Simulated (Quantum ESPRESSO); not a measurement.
# CsH (Fm-3m) in Quantum ESPRESSO: further runs, part 4 of 4

Quantum ESPRESSO 7.5.

## 5. Phonons, vdW-DF-cx

pw.in

```
&CONTROL
  calculation = 'scf'
  prefix = 'pwscf'
  outdir = './tmp'
  pseudo_dir = './pseudo'
  tprnfor = .true.
  tstress = .true.
  disk_io = 'low'
/
&SYSTEM
  ibrav = 0
  A = 4.50851284
  nat = 2
  ntyp = 2
  ecutwfc = 72
  nbnd = 10
  input_dft = 'vdw-df-cx'
  occupations = 'smearing'
  smearing = 'fd'
  degauss = 0.00367493
/
&ELECTRONS
  conv_thr = 4d-10
  electron_maxstep = 120
  mixing_beta = 0.5
/
ATOMIC_SPECIES
Cs   132.9055 Cs.upf
H      1.0080 H.upf
CELL_PARAMETERS alat
   0.0000000000    0.7071067807    0.7071067807
   0.7071067807    0.0000000000    0.7071067807
   0.7071067807    0.7071067807    0.0000000000
ATOMIC_POSITIONS alat
Cs     0.0000000000    0.0000000000    0.0000000000
H      0.7071067807    0.7071067807    0.7071067807
K_POINTS automatic
4 4 4 1 1 1
```

relax.in

```
&CONTROL
  calculation = 'vc-relax'
  prefix = 'pwscf'
  outdir = './tmp'
  pseudo_dir = './pseudo'
  tprnfor = .true.
  tstress = .true.
  disk_io = 'low'
  nstep = 40
  forc_conv_thr = 0.0001
  etot_conv_thr = 1d-06
/
&SYSTEM
  ibrav = 0
  A = 4.50851284
  nat = 2
  ntyp = 2
  ecutwfc = 72
  nbnd = 10
  input_dft = 'vdw-df-cx'
  occupations = 'smearing'
  smearing = 'fd'
  degauss = 0.00367493
/
&ELECTRONS
  conv_thr = 4d-10
  electron_maxstep = 120
  mixing_beta = 0.5
/
&IONS
  ion_dynamics = 'bfgs'
/
&CELL
  cell_dynamics = 'bfgs'
  press = 0
  press_conv_thr = 0.2
/
ATOMIC_SPECIES
Cs   132.9055 Cs.upf
H      1.0080 H.upf
CELL_PARAMETERS alat
   0.0000000000    0.7071067807    0.7071067807
   0.7071067807    0.0000000000    0.7071067807
   0.7071067807    0.7071067807    0.0000000000
ATOMIC_POSITIONS alat
Cs     0.0000000000    0.0000000000    0.0000000000
H      0.7071067807    0.7071067807    0.7071067807
K_POINTS automatic
4 4 4 1 1 1
```

scf2.in

```
&CONTROL
  calculation = 'scf'
  prefix = 'pwscf'
  outdir = './tmp'
  pseudo_dir = './pseudo'
  tprnfor = .true.
  tstress = .true.
  disk_io = 'low'
/
&SYSTEM
  ibrav = 0
  A = 4.4451543
  nat = 2
  ntyp = 2
  ecutwfc = 72
  nbnd = 10
  input_dft = 'vdw-df-cx'
  occupations = 'fixed'
/
&ELECTRONS
  conv_thr = 1d-13
  electron_maxstep = 120
  mixing_beta = 0.5
  startingpot = 'file'
  startingwfc = 'file'
/
ATOMIC_SPECIES
Cs   132.9055 Cs.upf
H      1.0080 H.upf
CELL_PARAMETERS alat
   0.0000000000    0.7071067806    0.7071067806
   0.7071067806    0.0000000000    0.7071067806
   0.7071067806    0.7071067806    0.0000000000
ATOMIC_POSITIONS alat
Cs     0.0000000000    0.0000000000    0.0000000000
H      0.7071067806    0.7071067806    0.7071067806
K_POINTS automatic
4 4 4 1 1 1
```

ph.in

```
phonons of CsH
&INPUTPH
  prefix = 'pwscf'
  outdir = './tmp'
  tr2_ph = 1d-18
  fildyn = 'dyn'
  niter_ph = 90
  alpha_mix(1) = 0.7
  epsil = .true.
/
0.0000000000 0.0000000000 0.0000000000
```

dynmat.in

```
&INPUT
  fildyn = 'dyn'
  asr = 'crystal'
  lperm = .true.
  filout = 'dynmat.disp'
  fileig = 'dynmat.eig'
/
```

dynmat_lo.in

```
&INPUT
  fildyn = 'dyn'
  asr = 'crystal'
  filout = 'dynmat_lo.disp'
  fileig = 'dynmat_lo.eig'
  q(1) = 0
  q(2) = 0
  q(3) = 1
/
```

Potentials or basis: PseudoDojo 0.4.1 SR PBE standard.

The run is started by

```sh
$ OMP_NUM_THREADS=1 pw.x -in pw.in > pw.out
$ OMP_NUM_THREADS=1 pw.x -in relax.in > relax.out
$ OMP_NUM_THREADS=1 pw.x -in scf2.in > scf2.out
$ OMP_NUM_THREADS=1 ph.x -in ph.in > ph.out
$ OMP_NUM_THREADS=1 dynmat.x -in dynmat.in > dynmat.out
$ OMP_NUM_THREADS=1 dynmat.x -in dynmat_lo.in > dynmat_lo.out
```

pw.out:

```text
This program is part of the open-source Quantum ESPRESSO suite
     for quantum simulation of materials; please cite
         "P. Giannozzi et al., J. Phys.:Condens. Matter 21 395502 (2009);
         "P. Giannozzi et al., J. Phys.:Condens. Matter 29 465901 (2017);
         "P. Giannozzi et al., J. Chem. Phys. 152 154105 (2020);
     in publications or presentations arising from this work. More details at

     IMPORTANT: XC functional enforced from input :
     Exchange-correlation= VDW-DF-CX
                           (   1   4  27   0   1   0   0)
     Any further DFT definition will be discarded
     Please, verify this is what you really want

     Message from routine setup:
     using ibrav=0 with symmetry is DISCOURAGED, use correct ibrav instead

     G-vector sticks info
     --------------------
     sticks:   dense  smooth     PW     G-vecs:    dense   smooth      PW
     Sum        1429    1429    421                35989    35989    5601

     Using Slab Decomposition

     bravais-lattice index     =            0
     lattice parameter (alat)  =       8.5199  a.u.
     unit-cell volume          =     437.3021 (a.u.)^3
[... 216 lines left out ...]
    10.3922  11.9232

          k = 0.2652 0.2652 0.2652 (  4525 PWs)   bands (ev):
[... 6 lines left out ...]
   -18.0149  -5.2427  -4.9715  -4.7382   2.8728   6.5746   7.8756   8.8310
    10.6451  10.7894

     the Fermi energy is     4.6687 ev

!    total energy              =     -47.90641819 Ry
     estimated scf accuracy    <          4.6E-11 Ry
     smearing contrib. (-TS)   =      -0.00000000 Ry
     internal energy E=F+TS    =     -47.90641819 Ry

     The total energy is F=E-TS. E is the sum of the following terms:
     one-electron contribution =      -7.03963008 Ry
     hartree contribution      =       6.39109654 Ry
     xc contribution           =     -14.42716263 Ry
     ewald contribution        =     -32.83072202 Ry

     convergence has been achieved in   9 iterations

     Forces acting on atoms (cartesian axes, Ry/au):

     atom    1 type  1   force =     0.00000000    0.00000000   -0.00000000
     atom    2 type  2   force =    -0.00000000   -0.00000000    0.00000000

     Total force =     0.000000     Total SCF correction =     0.000000

     Computing stress (Cartesian axis) and pressure

          total   stress  (Ry/bohr**3)                   (kbar)     P=       -3.78
  -0.00002570   0.00000000   0.00000000           -3.78        0.00        0.00
   0.00000000  -0.00002570   0.00000000            0.00       -3.78        0.00
   0.00000000   0.00000000  -0.00002570            0.00        0.00       -3.78

=------------------------------------------------------------------------------=
   JOB DONE.
=------------------------------------------------------------------------------=
```

relax.out:

```text
This program is part of the open-source Quantum ESPRESSO suite
     for quantum simulation of materials; please cite
         "P. Giannozzi et al., J. Phys.:Condens. Matter 21 395502 (2009);
         "P. Giannozzi et al., J. Phys.:Condens. Matter 29 465901 (2017);
         "P. Giannozzi et al., J. Chem. Phys. 152 154105 (2020);
[... 1623 lines left out ...]
  -0.00000000  -0.00000013   0.00000000           -0.00       -0.02        0.00
   0.00000000   0.00000000  -0.00000013            0.00        0.00       -0.02

=------------------------------------------------------------------------------=
   JOB DONE.
=------------------------------------------------------------------------------=
```

scf2.out:

```text
This program is part of the open-source Quantum ESPRESSO suite
     for quantum simulation of materials; please cite
         "P. Giannozzi et al., J. Phys.:Condens. Matter 21 395502 (2009);
         "P. Giannozzi et al., J. Phys.:Condens. Matter 29 465901 (2017);
         "P. Giannozzi et al., J. Chem. Phys. 152 154105 (2020);
[... 221 lines left out ...]
   0.00000000  -0.00000013   0.00000000            0.00       -0.02        0.00
   0.00000000   0.00000000  -0.00000013            0.00        0.00       -0.02

=------------------------------------------------------------------------------=
   JOB DONE.
=------------------------------------------------------------------------------=
```

Wall time 6.7 min (1 thread of Intel Xeon 6975P-C (Granite Rapids), shared host); peak memory 0.23 GiB.

Results:

```yaml
Free_energy: -651.8032 eV
Relaxed_volume: 31.05 Å³/atom
Relaxed_cell: a = 4.445 Å, b = 4.445 Å, c = 4.445 Å, α = 60.00°, β = 60.00°, γ = 60.00°
Space_group_after_relaxing_to_0.05_Å: Fm-3m (No. 225)
Pressure_after_relaxing: 0.0 GPa
Electronic_dielectric_tensor_diagonal: 3.11
Born_charges_mean_of_the_diagonal: Cs +1.13; H -1.12 e
Highest_phonon_frequency_at_Γ_LO-TO_splitting_left_out: 417 cm⁻¹
Static_dielectric_tensor_diagonal: 8.88
```

Step by step:
| step | energy change (eV) | largest force (eV/Å) | pressure (GPa) | volume (Å³) |
| --- | --- | --- | --- | --- |
| 1 | 0.0000 | 0.0000 | -0.38 | 64.80 |
| 2 | -0.0003 | 0.0000 | -0.36 | 64.68 |
| 3 | -0.0007 | 0.0000 | -0.34 | 64.49 |
| 4 | -0.0013 | 0.0000 | -0.30 | 64.21 |
| 5 | -0.0020 | 0.0000 | -0.24 | 63.79 |
| 6 | -0.0028 | 0.0000 | -0.16 | 63.17 |
| 7 | -0.0033 | 0.0000 | -0.02 | 62.24 |
| 8 | -0.0033 | 0.0000 | 0.00 | 62.11 |

Final structure:
```
CELL_PARAMETERS angstrom
0.00000 3.14320 3.14320
3.14320 0.00000 3.14320
3.14320 3.14320 0.00000
ATOMIC_POSITIONS crystal
Cs 0.00000 0.00000 0.00000
H 0.50000 0.50000 0.50000
```

Levels at points of the mesh, in eV from the valence-band top:
| k point | band 1 | band 2 | band 3 | band 4 | band 5 | band 6 | band 7 | band 8 | band 9 | band 10 |
| --- | --- | --- | --- | --- | --- | --- | --- | --- | --- | --- |
| (0.12, 0.12, 0.12) | -21.20 | -7.81 | -7.67 | -7.67 | -1.30 | 4.94 | 5.54 | 5.54 | 6.10 | 6.89 |

Phonon frequencies in cm⁻¹ (negative: imaginary):
```csv
q point,frequencies
"(0.000, 0.000, 0.000)",2 2 2 417 417 417
```

Electronic dielectric tensor:
```
3.11 0.00 0.00
0.00 3.11 0.00
0.00 0.00 3.11
```

Born effective charge tensors (e):
atom 1, Cs
```
1.13 0.00 0.00
0.00 1.13 0.00
0.00 0.00 1.13
```
atom 2, H
```
-1.12  0.00  0.00
 0.00 -1.12  0.00
 0.00  0.00 -1.12
```

Optical modes at Γ, degenerate ones joined, polar ones without the macroscopic field:
```
cm⁻¹  components  symmetry  active in  IR intensity, summed ((D/Å)²/amu)
 417           3       T1u         IR                              87.76
```

Zone-centre frequencies without and with the macroscopic field along z (cm⁻¹):
|  | optical modes in rising order |
| --- | --- |
| without | 417 417 417 |
| with the field | 417 417 705 |

Static dielectric tensor, electrons and zone-centre modes:
```
8.88 0.00 0.00
0.00 8.88 0.00
0.00 0.00 8.88
```

Caveat: the potentials were made for another functional, which shifts forces and pressure. The run has no spin-orbit coupling, so splittings on Cs are missing.

## 6. The runs side by side

| level | pressure (GPa) |
| --- | --- |
| PW91 | 0.0 |
| AM05 | 0.0 |
| BLYP | 0.0 |
| vdW-DF-cx | 0.0 |

Alike in all rows: task phonons; potentials or basis PseudoDojo 0.4.1 SR PBE standard; no spin polarisation; cell relaxed; k mesh 4 × 4 × 4, shifted; cutoff (eV) 980; smearing fermi-dirac 0.05 eV.

Caveats: the potentials were made for another functional, which shifts forces and pressure.

Absolute energies hang on the potentials; compare differences alone.
